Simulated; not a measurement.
# TiO2: the cell at several levels of theory, part 2 of 3

Plane waves. The steps go on from the part before.

## 3. Relaxing with r2SCAN

It starts from the cell of step 2.

File input.yaml:

```yaml
crystal:
  lattice:
    - [4.5792135314, 0.0, 0.0]
    - [0.0, 5.573471713, 0.0]
    - [0.0, 0.0, 4.9233573715]
  atoms:
    - { symbol: Ti, position: [0.5, 0.6774333785, 0.75] }
    - { symbol: Ti, position: [0.0, 0.8225666215, 0.25] }
    - { symbol: Ti, position: [0.5, 0.3225666215, 0.25] }
    - { symbol: Ti, position: [0.0, 0.1774333785, 0.75] }
    - { symbol: O, position: [0.7288753524, 0.6195076566, 0.0809626502] }
    - { symbol: O, position: [0.2288753524, 0.8804923434, 0.9190373498] }
    - { symbol: O, position: [0.7711246476, 0.8804923434, 0.5809626502] }
    - { symbol: O, position: [0.2711246476, 0.6195076566, 0.4190373498] }
    - { symbol: O, position: [0.7288753524, 0.3804923434, 0.5809626502] }
    - { symbol: O, position: [0.2288753524, 0.1195076566, 0.4190373498] }
    - { symbol: O, position: [0.7711246476, 0.1195076566, 0.0809626502] }
    - { symbol: O, position: [0.2711246476, 0.3804923434, 0.9190373498] }
kpoints:
  mp_grid: { grid: [6, 4, 6] }
hamiltonian:
  xc: r2scan
scf:
  occupations: { method: fermi_dirac, width: 0.02 }
relax:
  f_tol: 0.005
  cell: {}
```

Log:

```text
Engine: dft, x86_64-unknown-linux-gnu
Pseudopotentials: kind: paw
Pseudopotential: Ti, paw, valence charge 12, recommended cutoff 500 eV (meta_gga), Ti.paw
Pseudopotential: O, paw, valence charge 6, recommended cutoff 500 eV (meta_gga), O.paw
Functional definition: r2SCAN
  parameter k0 = 0.174
  parameter k1 = 0.065
  parameter a1 = 4.9479
  exchange = r2scan_x(k0 = k0, k1 = k1, a1 = a1)
  correlation = r2scan_c
Crystal: 12 atoms, lattice volume = 125.655 Å³
Basis set: ecut = 500 eV, 3181 PW (Γ), exchange–correlation on 144×180×144 points (64 copies of the dense FFT grid, shifted against one another)
Bands: 60, of which v1, the nominal top of the filled ones, is band 48 counted from 1 (47 counted from 0)
Symmetry: 8 space group operations
Space group: Pbcn (ITA 60), of the structure as read, at distance tolerance 5.0e-5 Å
k-points: 48 of 144
Non-local potential: Ti, projectors of the file, l = 0: 3, l = 1: 2, l = 2: 3, l = 3: 1
Non-local potential: O, projectors of the file, l = 0: 2, l = 1: 2, l = 2: 1
PAW form: soft (Blöchl's): semilocal exchange-correlation on the pseudo side does not see the compensation charge
PAW frozen core: Ti, regenerated for the run's functional (the file was generated under x = pbe(κ = 0.804, μ = 0.2195149727645171), c = pbe(β = 0.06672455060314922))
PAW frozen core: O, regenerated for the run's functional (the file was generated under x = pbe(κ = 0.804, μ = 0.2195149727645171), c = pbe(β = 0.06672455060314922))
PAW one-centre angular grid: Ti, 590 points (default); XC on 160 Gauss nodes
PAW one-centre angular grid: O, 302 points (default); XC on 160 Gauss nodes
Initial density: superposition of atomic densities (neutral atoms: chi_scale 0, normalization atom), corrected by the library's trained network
Initial wavefunctions: pseudopotential atomic-orbital guess
Functional: x = r2scan, c = r2scan; τ floored in thin density (d = 2e-4 eV/Å³)
SCF iter   1: F=—  HF=-14585.170206 eV  |F-HF|=—  |Δ(HF+E_count)|=         —  Δρ=2.79e-2  dr2=1.15e0  dr2_τ=7.50e-1  ethr=1.77e-3  ⟨swp⟩=6.0  Hψ=11062  notcnv=0
preconditioner: auto → Resta (q_TF=auto, 2.609 Å⁻¹)  ε∞=7.3  [insulator: Δε(μ)=3.469 eV  Ē_g=10.557 eV  σ=0.020 eV  W_gap=1.00  n_scr=34 (ndim 8)  ℏωp=26.5 eV  f_vac=0.017  D(μ)=0.00/eV (n_scr^D=0)  ε∞_Penn≈7.3]
SCF iter   2: F=—  HF=-14585.198623 eV  |F-HF|=—  |Δ(HF+E_count)|=   2.84e-2  Δρ=1.33e-2  dr2=1.14e-1  dr2_τ=6.26e-2  ethr=1.20e-3  ⟨swp⟩=3.0  Hψ=6001  notcnv=0  defer=192
SCF iter   3: F=—  HF=-14585.184738 eV  |F-HF|=—  |Δ(HF+E_count)|=   1.39e-2  Δρ=4.26e-3  dr2=1.34e-2  dr2_τ=1.15e-3  ethr=1.19e-4  ⟨swp⟩=2.1  Hψ=4593  notcnv=0  defer=144
automatic band count: iteration 3 solves 59 bands in place of 60: the levels show a gap, and the empty bands left out lie too high to hold charge; the band table lists the bands solved (type scf.n_extra_bands for more)
SCF iter   4: F=—  HF=-14585.184301 eV  |F-HF|=—  |Δ(HF+E_count)|=   4.38e-4  Δρ=1.26e-3  dr2=1.07e-3  dr2_τ=2.35e-4  ethr=1.40e-5  ⟨swp⟩=2.0  Hψ=4384  notcnv=0  defer=96
automatic band count: iteration 4 solves 58 bands in place of 59: the levels show a gap, and the empty bands left out lie too high to hold charge; the band table lists the bands solved (type scf.n_extra_bands for more)
SCF iter   5: F=—  HF=-14585.184819 eV  |F-HF|=—  |Δ(HF+E_count)|=   5.18e-4  Δρ=1.94e-4  dr2=5.29e-5  dr2_τ=3.24e-6  ethr=1.12e-6  ⟨swp⟩=2.0  Hψ=4224  notcnv=0  defer=96
SCF iter   6: F=—  HF=-14585.184691 eV  |F-HF|=—  |Δ(HF+E_count)|=   1.28e-4  Δρ=5.07e-5  dr2=4.52e-6  dr2_τ=1.99e-7  ethr=5.51e-8  ⟨swp⟩=2.0  Hψ=5028  notcnv=0  defer=95
SCF iter   7: F=—  HF=-14585.184691 eV  |F-HF|=—  |Δ(HF+E_count)|=   8.67e-9  Δρ=1.71e-5  dr2=4.40e-7  dr2_τ=2.03e-8  ethr=4.71e-9  ⟨swp⟩=2.0  Hψ=3821  notcnv=0  defer=95
SCF iter   8: F=-14585.184691 eV  HF=-14585.184691 eV  |F-HF|=9.34e-9  |Δ(HF+E_count)|=   1.28e-8  Δρ=3.44e-6  dr2=1.54e-8  dr2_τ=5.90e-10  ethr=1.04e-10  ⟨swp⟩=4.0  Hψ=8720  notcnv=0
SCF 1 converged in 8 iterations: F = -14585.184691 eV  dr2 = 1.54e-8
relax step   1: F+E_penalty+E_count = -14585.18469073 eV  Δ(F+E_penalty+E_count) = +0.000e0 eV  max|allowed force component| = 2.441e-2 eV/Å  Δτ_max = 0.0000 Å  P = -5.318 GPa  Ω = 125.655 Å³  (8 SCF iters, dr2 threshold 1.00e-7 eV, accepted)
Crystal: 12 atoms, lattice volume = 123.336 Å³
Basis set: ecut = 500 eV, 3121 PW (Γ), exchange–correlation on 144×180×144 points (64 copies of the dense FFT grid, shifted against one another)
Initial density: handed on by an earlier stage of this run
Initial wavefunctions: those handed on with the density
iter 1 solved again at ethr=1.14e-5 eV; its pass at ethr=3.10e-3 eV (dr2=1.09e-2 eV) is discarded
SCF iter   1: F=—  HF=-14585.212250 eV  |F-HF|=—  |Δ(HF+E_count)|=         —  Δρ=3.36e-3  dr2=1.17e-2  dr2_τ=4.93e-2  ethr=1.14e-5  ⟨swp⟩=1.7  Hψ=13940  notcnv=0
automatic band count: iteration 1 solves 58 bands in place of 60: the levels show a gap, and the empty bands left out lie too high to hold charge; the band table lists the bands solved (type scf.n_extra_bands for more)
preconditioner: auto → Resta (q_TF=auto, 2.617 Å⁻¹)  ε∞=8.0  [insulator: Δε(μ)=3.078 eV  Ē_g=10.089 eV  σ=0.020 eV  W_gap=1.00  n_scr=34 (ndim 8)  ℏωp=26.7 eV  f_vac=0.014  D(μ)=0.00/eV (n_scr^D=0)  ε∞_Penn≈8.0]
SCF iter   2: F=—  HF=-14585.233097 eV  |F-HF|=—  |Δ(HF+E_count)|=   2.08e-2  Δρ=1.27e-3  dr2=1.89e-3  dr2_τ=4.59e-4  ethr=1.14e-5  ⟨swp⟩=2.0  Hψ=4800  notcnv=0
SCF iter   3: F=—  HF=-14585.233419 eV  |F-HF|=—  |Δ(HF+E_count)|=   3.22e-4  Δρ=7.04e-4  dr2=6.45e-4  dr2_τ=3.92e-5  ethr=1.96e-6  ⟨swp⟩=2.0  Hψ=4391  notcnv=0
SCF iter   4: F=—  HF=-14585.233126 eV  |F-HF|=—  |Δ(HF+E_count)|=   2.93e-4  Δρ=2.23e-4  dr2=5.77e-5  dr2_τ=4.40e-6  ethr=6.72e-7  ⟨swp⟩=2.0  Hψ=4270  notcnv=0
SCF iter   5: F=—  HF=-14585.233130 eV  |F-HF|=—  |Δ(HF+E_count)|=   3.80e-6  Δρ=8.15e-5  dr2=8.08e-6  dr2_τ=7.92e-7  ethr=6.01e-8  ⟨swp⟩=2.0  Hψ=3891  notcnv=0
SCF iter   6: F=-14585.233129 eV  HF=-14585.233129 eV  |F-HF|=3.08e-8  |Δ(HF+E_count)|=   4.42e-7  Δρ=1.33e-5  dr2=2.24e-7  dr2_τ=1.64e-8  ethr=1.25e-9  ⟨swp⟩=3.0  Hψ=10161  notcnv=0
SCF 2 converged in 6 iterations: F = -14585.233129 eV  dr2 = 2.24e-7
relax step   2: F+E_penalty+E_count = -14585.23312928 eV  Δ(F+E_penalty+E_count) = -4.844e-2 eV  max|allowed force component| = 6.572e-2 eV/Å  Δτ_max = 0.0075 Å  P = -1.206 GPa  Ω = 123.336 Å³  energy of the carried Pulay correction = +1.645e-3 eV  (6 SCF iters, dr2 threshold 1.20e-6 eV, accepted)
Crystal: 12 atoms, lattice volume = 122.650 Å³
Basis set: ecut = 500 eV, 3109 PW (Γ), exchange–correlation on 144×180×144 points (64 copies of the dense FFT grid, shifted against one another)
iter 1 solved again at ethr=1.41e-6 eV; its pass at ethr=3.10e-3 eV (dr2=1.36e-3 eV) is discarded
SCF iter   1: F=—  HF=-14585.233859 eV  |F-HF|=—  |Δ(HF+E_count)|=         —  Δρ=1.08e-3  dr2=1.27e-3  dr2_τ=4.53e-3  ethr=1.41e-6  ⟨swp⟩=2.0  Hψ=13741  notcnv=0
automatic band count: iteration 1 solves 59 bands in place of 60: the levels show a gap, and the empty bands left out lie too high to hold charge; the band table lists the bands solved (type scf.n_extra_bands for more)
preconditioner: auto → Resta (q_TF=auto, 2.619 Å⁻¹)  ε∞=7.9  [insulator: Δε(μ)=3.079 eV  Ē_g=10.186 eV  σ=0.020 eV  W_gap=1.00  n_scr=34 (ndim 8)  ℏωp=26.8 eV  f_vac=0.016  D(μ)=0.00/eV (n_scr^D=0)  ε∞_Penn≈7.9]
SCF iter   2: F=—  HF=-14585.236648 eV  |F-HF|=—  |Δ(HF+E_count)|=   2.79e-3  Δρ=4.11e-4  dr2=2.19e-4  dr2_τ=4.89e-5  ethr=1.33e-6  ⟨swp⟩=2.0  Hψ=4384  notcnv=0
SCF iter   3: F=—  HF=-14585.236754 eV  |F-HF|=—  |Δ(HF+E_count)|=   1.06e-4  Δρ=2.25e-4  dr2=7.59e-5  dr2_τ=3.77e-6  ethr=2.28e-7  ⟨swp⟩=2.2  Hψ=3561  notcnv=0
SCF iter   4: F=—  HF=-14585.236743 eV  |F-HF|=—  |Δ(HF+E_count)|=   1.09e-5  Δρ=6.78e-5  dr2=5.85e-6  dr2_τ=3.85e-7  ethr=7.91e-8  ⟨swp⟩=2.0  Hψ=4099  notcnv=0
SCF iter   5: F=-14585.236743 eV  HF=-14585.236744 eV  |F-HF|=3.97e-7  |Δ(HF+E_count)|=   2.63e-7  Δρ=2.50e-5  dr2=7.43e-7  dr2_τ=7.04e-8  ethr=1.25e-9  ⟨swp⟩=4.1  Hψ=9161  notcnv=0
SCF 3 converged in 5 iterations: F = -14585.236743 eV  dr2 = 7.43e-7
relax step   3: F+E_penalty+E_count = -14585.23674314 eV  Δ(F+E_penalty+E_count) = -3.614e-3 eV  max|allowed force component| = 6.114e-2 eV/Å  Δτ_max = 0.0017 Å  P = +0.107 GPa  Ω = 122.650 Å³  energy of the carried Pulay correction = +2.138e-3 eV  (5 SCF iters, dr2 threshold 1.20e-6 eV, accepted)
[... 11 lines left out ...]
relax step   4: F+E_penalty+E_count = -14585.23602915 eV  Δ(F+E_penalty+E_count) = +7.140e-4 eV  max|allowed force component| = 6.436e-2 eV/Å  Δτ_max = 0.0128 Å  P = -0.196 GPa  Ω = 122.580 Å³  energy of the carried Pulay correction = +2.188e-3 eV  (6 SCF iters, dr2 threshold 2.34e-7 eV, rejected (line search))
[... 14 lines left out ...]
relax step   5: F+E_penalty+E_count = -14585.23783646 eV  Δ(F+E_penalty+E_count) = -1.093e-3 eV  max|allowed force component| = 1.255e-2 eV/Å  Δτ_max = 0.0063 Å  P = -0.019 GPa  Ω = 122.646 Å³  energy of the carried Pulay correction = +2.140e-3 eV  (9 SCF iters, accepted)
[... 11 lines left out ...]
relax step   6: F+E_penalty+E_count = -14585.23796537 eV  Δ(F+E_penalty+E_count) = -1.289e-4 eV  max|allowed force component| = 6.880e-4 eV/Å  Δτ_max = 0.0029 Å  P = -0.004 GPa  Ω = 122.640 Å³  energy of the carried Pulay correction = +2.144e-3 eV  (6 SCF iters, dr2 threshold 9.84e-9 eV, accepted)
Initial wavefunctions: pseudopotential atomic-orbital guess (no wavefunctions were taken with the density)
iter 1 solved again at ethr=2.48e-8 eV; its pass at ethr=3.10e-3 eV (dr2=2.38e-5 eV) is discarded
SCF iter   1: F=—  HF=-14585.235081 eV  |F-HF|=—  |Δ(HF+E_count)|=         —  Δρ=8.79e-5  dr2=9.02e-7  dr2_τ=5.41e-6  ethr=2.48e-8  ⟨swp⟩=3.7  Hψ=18274  notcnv=0
preconditioner: auto → Resta (q_TF=auto, 2.619 Å⁻¹)  ε∞=7.9  [insulator: Δε(μ)=3.047 eV  Ē_g=10.239 eV  σ=0.020 eV  W_gap=1.00  n_scr=34 (ndim 8)  ℏωp=26.8 eV  f_vac=0.016  D(μ)=0.00/eV (n_scr^D=0)  ε∞_Penn≈7.9]
SCF iter   2: F=—  HF=-14585.235693 eV  |F-HF|=—  |Δ(HF+E_count)|=   6.12e-4  Δρ=4.63e-5  dr2=2.59e-7  dr2_τ=3.44e-7  ethr=9.39e-10  ⟨swp⟩=2.3  Hψ=4280  notcnv=0
SCF iter   3: F=—  HF=-14585.235693 eV  |F-HF|=—  |Δ(HF+E_count)|=   5.21e-7  Δρ=7.82e-6  dr2=5.29e-8  dr2_τ=1.06e-8  ethr=2.69e-10  ⟨swp⟩=2.0  Hψ=4330  notcnv=0
SCF iter   4: F=—  HF=-14585.235693 eV  |F-HF|=—  |Δ(HF+E_count)|=   5.68e-9  Δρ=1.38e-6  dr2=1.34e-9  dr2_τ=4.48e-10  ethr=5.51e-11  ⟨swp⟩=2.1  Hψ=4020  notcnv=0
SCF iter   5: F=-14585.235693 eV  HF=-14585.235693 eV  |F-HF|=7.28e-11  |Δ(HF+E_count)|=  4.00e-11  Δρ=4.05e-7  dr2=1.10e-10  dr2_τ=1.43e-11  ethr=1.00e-12  ⟨swp⟩=3.0  Hψ=11439  notcnv=0
SCF 7 converged in 5 iterations: F = -14585.235693 eV  dr2 = 1.10e-10
relax step   7: F+E_penalty+E_count = -14585.23569343 eV  Δ(F+E_penalty+E_count) = +2.272e-3 eV  max|allowed force component| = 1.061e-3 eV/Å  Δτ_max = 0.0000 Å  P = +0.008 GPa  Ω = 122.640 Å³  stress off target by 1.11e-2 GPa  SCF on the basis re-selected at this cell (its energy is not comparable with the rows above)  (5 SCF iters)
basis re-selected at this cell: Δ(F+E_penalty+E_count) = +2.272e-3 eV, ΔP = +0.012 GPa vs the last step (what re-selecting the basis moved, of the pressure what is left beyond the Pulay correction that the steps carried, after the strain that the cell walked since its last selection, with what the two solves' SCF thresholds leave and, on support functions, any second-order correction that the steps lacked; it is no measure of the basis error at this ecutwfc). This SCF's stress stands 1.11e-2 GPa from its target on what of the cell is left free (relax.cell.stress_tol is 5.00e-2 GPa) and its largest allowed force component is 1.06e-3 eV/Å (relax.f_tol is 5.00e-3 eV/Å): within both
SCF converged after 5 iterations
Free energy (F): -14585.235693 eV
Harris-Foulkes:  -14585.235693 eV  (|F-HF|=7.28e-11)
Internal energy: -14585.235693 eV  (E = F + TS)
E sigma→0 (E₀):  -14585.235693 eV
Fermi energy:    10.197823 eV
--- Per-component energies (eV) ---
  E_band       = -847.707237
  E_kinetic    = 2503.434932
  E_local      = -5958.874252  (includes V_loc(G=0)·N_el)
  E_nonlocal   = 384.793993
  E_hartree    = 2257.668650
  E_xc         = -965.970033
  E_vxc        = -1386.616151  (∫ρ·V_xc dr)
  E_paw        = -5495.398769  (= ΣΔE_a)
  E_vpaw       = -996.934929  (= ΣTr[D̂ρ^β])
  E_aug_tail   = 0.008533  (compensation charges beyond the density's cutoff)
  E_vtau       = 91.143349  (kinetic-family band-sum trace: ∫τ·v_τ [+ j·A + Jᵃ·Aᵃ] dr)
  E_ewald      = -7309.629391
  E_core_change = -1.269356  (= ΣΔE_core)
  E_smearing   = -0.000000  (= −TS)
  E_closure    = -0.000000  (closes the sum)
  Σ components = -14585.235693   (vs F -14585.235693, Δ=0.00e0)
--- Forces (eV/Å), atoms counted from 1 ---
  atom   1  Ti     0.00000000    -0.00106133     0.00000000
  atom   2  Ti    -0.00000000     0.00106133     0.00000000
  atom   3  Ti    -0.00000000     0.00106133     0.00000000
  atom   4  Ti     0.00000000    -0.00106133     0.00000000
  atom   5  O     -0.00021826     0.00030477     0.00065637
  atom   6  O     -0.00021826    -0.00030477    -0.00065637
  atom   7  O      0.00021826    -0.00030477     0.00065637
  atom   8  O      0.00021826     0.00030477    -0.00065637
  atom   9  O     -0.00021826    -0.00030477     0.00065637
  atom  10  O     -0.00021826     0.00030477    -0.00065637
  atom  11  O      0.00021826     0.00030477     0.00065637
  atom  12  O      0.00021826    -0.00030477    -0.00065637
  max |Σ_I F_I| component: 4.34e-18 eV/Å
--- Stress (GPa, compression-positive) ---
        0.002377       0.000000       0.000000
        0.000000       0.010554       0.000000
        0.000000       0.000000       0.011060
  P = ⅓ Tr σ = 0.0080 GPa (0.080 kbar)
--- Band table (eV; the first three rows and the last of 48) ---
  k-point 0: bands = ["-49.9231", "-49.8997", "-49.8938", "-49.8873", "-25.3086", "-25.2286", "-25.2071", "-25.1287", "-25.1260", "-25.1183", "-25.0938", "-25.0749", "-25.0227", "-25.0144", "-24.9925", "-24.9893", "-10.1550", "-8.9551", "-8.7999", "-8.5867", "-8.5782", "-8.5238", "-8.3390", "-8.2370", "3.5789", "3.7271", "4.1599", "4.1992", "4.6411", "4.7020", "4.8365", "5.1835", "5.4659", "5.5666", "6.1405", "6.1677", "6.3102", "6.4271", "6.4307", "6.8917", "7.0413", "7.1163", "7.7605", "8.1277", "8.1745", "8.2428", "8.6563", "8.6821", "11.7640", "11.7778", "11.9086", "11.9524", "11.9622", "12.3932", "12.6928", "12.7712", "12.9298", "13.1590", "13.5609", "13.8222"]
  k-point 1: bands = ["-49.9207", "-49.8993", "-49.8942", "-49.8897", "-25.2902", "-25.2452", "-25.1953", "-25.1865", "-25.0967", "-25.0933", "-25.0746", "-25.0691", "-25.0288", "-25.0243", "-25.0066", "-24.9968", "-10.0557", "-8.9558", "-8.8347", "-8.7079", "-8.4722", "-8.4616", "-8.4246", "-8.2725", "3.6853", "3.9674", "4.1611", "4.1717", "4.2179", "4.7442", "4.9639", "5.1095", "5.4571", "5.5553", "6.0270", "6.2870", "6.3391", "6.5698", "6.6434", "6.6508", "7.0029", "7.4695", "7.6157", "7.8373", "8.0099", "8.3156", "8.5458", "8.6418", "11.8507", "11.8790", "11.9020", "11.9501", "12.0964", "12.3309", "12.7203", "12.7745", "13.0416", "13.2274", "13.4982", "13.8460"]
  k-point 2: bands = ["-49.9141", "-49.8982", "-49.8962", "-49.8952", "-25.2652", "-25.2400", "-25.2360", "-25.1656", "-25.1034", "-25.0638", "-25.0616", "-25.0600", "-25.0393", "-25.0358", "-25.0342", "-25.0076", "-9.7812", "-9.0674", "-8.8757", "-8.8110", "-8.5371", "-8.3899", "-8.3755", "-8.3672", "3.8144", "3.8431", "4.2267", "4.2739", "4.5477", "4.6330", "4.8837", "5.0536", "5.3634", "5.7114", "5.9532", "6.0822", "6.4207", "6.5904", "6.7796", "6.7921", "6.8858", "7.2002", "7.5200", "7.8023", "7.9196", "8.3688", "8.4328", "8.5113", "11.7953", "11.8256", "12.0327", "12.0704", "12.4294", "12.5092", "12.6653", "12.9026", "13.1359", "13.2791", "13.3780", "13.7943"]
  k-point 47: bands = ["-49.9009", "-49.9009", "-49.9009", "-49.9009", "-25.2593", "-25.2593", "-25.2593", "-25.2593", "-25.0527", "-25.0527", "-25.0527", "-25.0527", "-25.0179", "-25.0179", "-25.0179", "-25.0179", "-9.0795", "-9.0795", "-9.0795", "-9.0795", "-8.4881", "-8.4881", "-8.4881", "-8.4881", "4.1415", "4.1415", "4.1415", "4.1415", "4.7049", "4.7049", "4.7049", "4.7049", "5.8823", "5.8823", "5.8823", "5.8823", "6.8501", "6.8501", "6.8501", "6.8501", "7.3918", "7.3918", "7.3918", "7.3918", "7.8644", "7.8644", "7.8644", "7.8644", "12.1104", "12.1104", "12.1104", "12.1104", "12.5845", "12.5845", "12.5845", "12.5845", "13.0003", "13.0003", "13.0003", "13.0003"]
--- Relaxed structure (6 steps of the walk, 5 accepted, 1 SCFs on fresh bases) ---
  F+E_penalty+E_count = -14585.23569343 eV   max|allowed force component| = 1.061e-3 eV/Å   (the final SCF, on the basis selected at the relaxed cell)
  cell:  # Å, volume = 122.6400 Å³
    - [4.545583906805812, 0.0, 0.0]
    - [0.0, 5.5133371793757915, 0.0]
    - [0.0, 0.0, 4.893594952431731]
  atoms:
    - { symbol: Ti, position: [0.5, 0.6758058729268045, 0.7499999999999999] }
    - { symbol: Ti, position: [-1.3811351293108445e-20, 0.8241941270731955, 0.25] }
    - { symbol: Ti, position: [0.5, 0.3241941270731955, 0.25] }
    - { symbol: Ti, position: [-1.3811351293108448e-20, 0.1758058729268045, 0.7499999999999999] }
    - { symbol: O, position: [0.7288854363119137, 0.618156107962872, 0.0808267091551812] }
    - { symbol: O, position: [0.22888543631191355, 0.8818438920371279, 0.9191732908448185] }
    - { symbol: O, position: [0.7711145636880864, 0.8818438920371279, 0.5808267091551812] }
    - { symbol: O, position: [0.2711145636880865, 0.618156107962872, 0.41917329084481886] }
    - { symbol: O, position: [0.7288854363119137, 0.38184389203712804, 0.5808267091551812] }
    - { symbol: O, position: [0.22888543631191355, 0.11815610796287204, 0.41917329084481886] }
    - { symbol: O, position: [0.7711145636880864, 0.11815610796287204, 0.0808267091551812] }
    - { symbol: O, position: [0.2711145636880865, 0.38184389203712804, 0.9191732908448185] }
```

Wall time 17 s (1 × NVIDIA H100 80GB HBM3 with 2 threads of AMD EPYC 7R13 (Zen 3), shared host); peak host memory 1.2 GiB.

Ionic steps:

```tsv
step	energy change (meV/atom)	largest force (eV/Å)	pressure (GPa)	volume (Å³/atom)
1	0.0	0.0244	-5.32	10.471
2	-4.0	0.0657	-1.21	10.278
3	-4.3	0.0611	0.11	10.221
4*	-4.3	0.0644	-0.20	10.215
5	-4.4	0.0126	-0.02	10.221
6	-4.4	0.0007	0.00	10.220
7	-4.3	0.0011	0.01	10.220
```

A star marks a trial step that the optimiser took back.

Step 7 solves the same cell on a plane-wave basis chosen anew, so the energy can jump there without a move.

The table lists every geometry solved, with passes on a fresh basis, whose energies don't compare exactly with the rows above.

```
                       before   after   change
                a (Å)   4.579   4.546  -0.73 %
                b (Å)   5.573   5.513  -1.08 %
                c (Å)   4.923   4.894  -0.60 %
     volume (Å³/atom)  10.471  10.220  -2.40 %
shortest distance (Å)   1.875   1.869  -0.29 %
          space group    Pbcn    Pbcn     same
```

(Continued in part 3 of 3.)
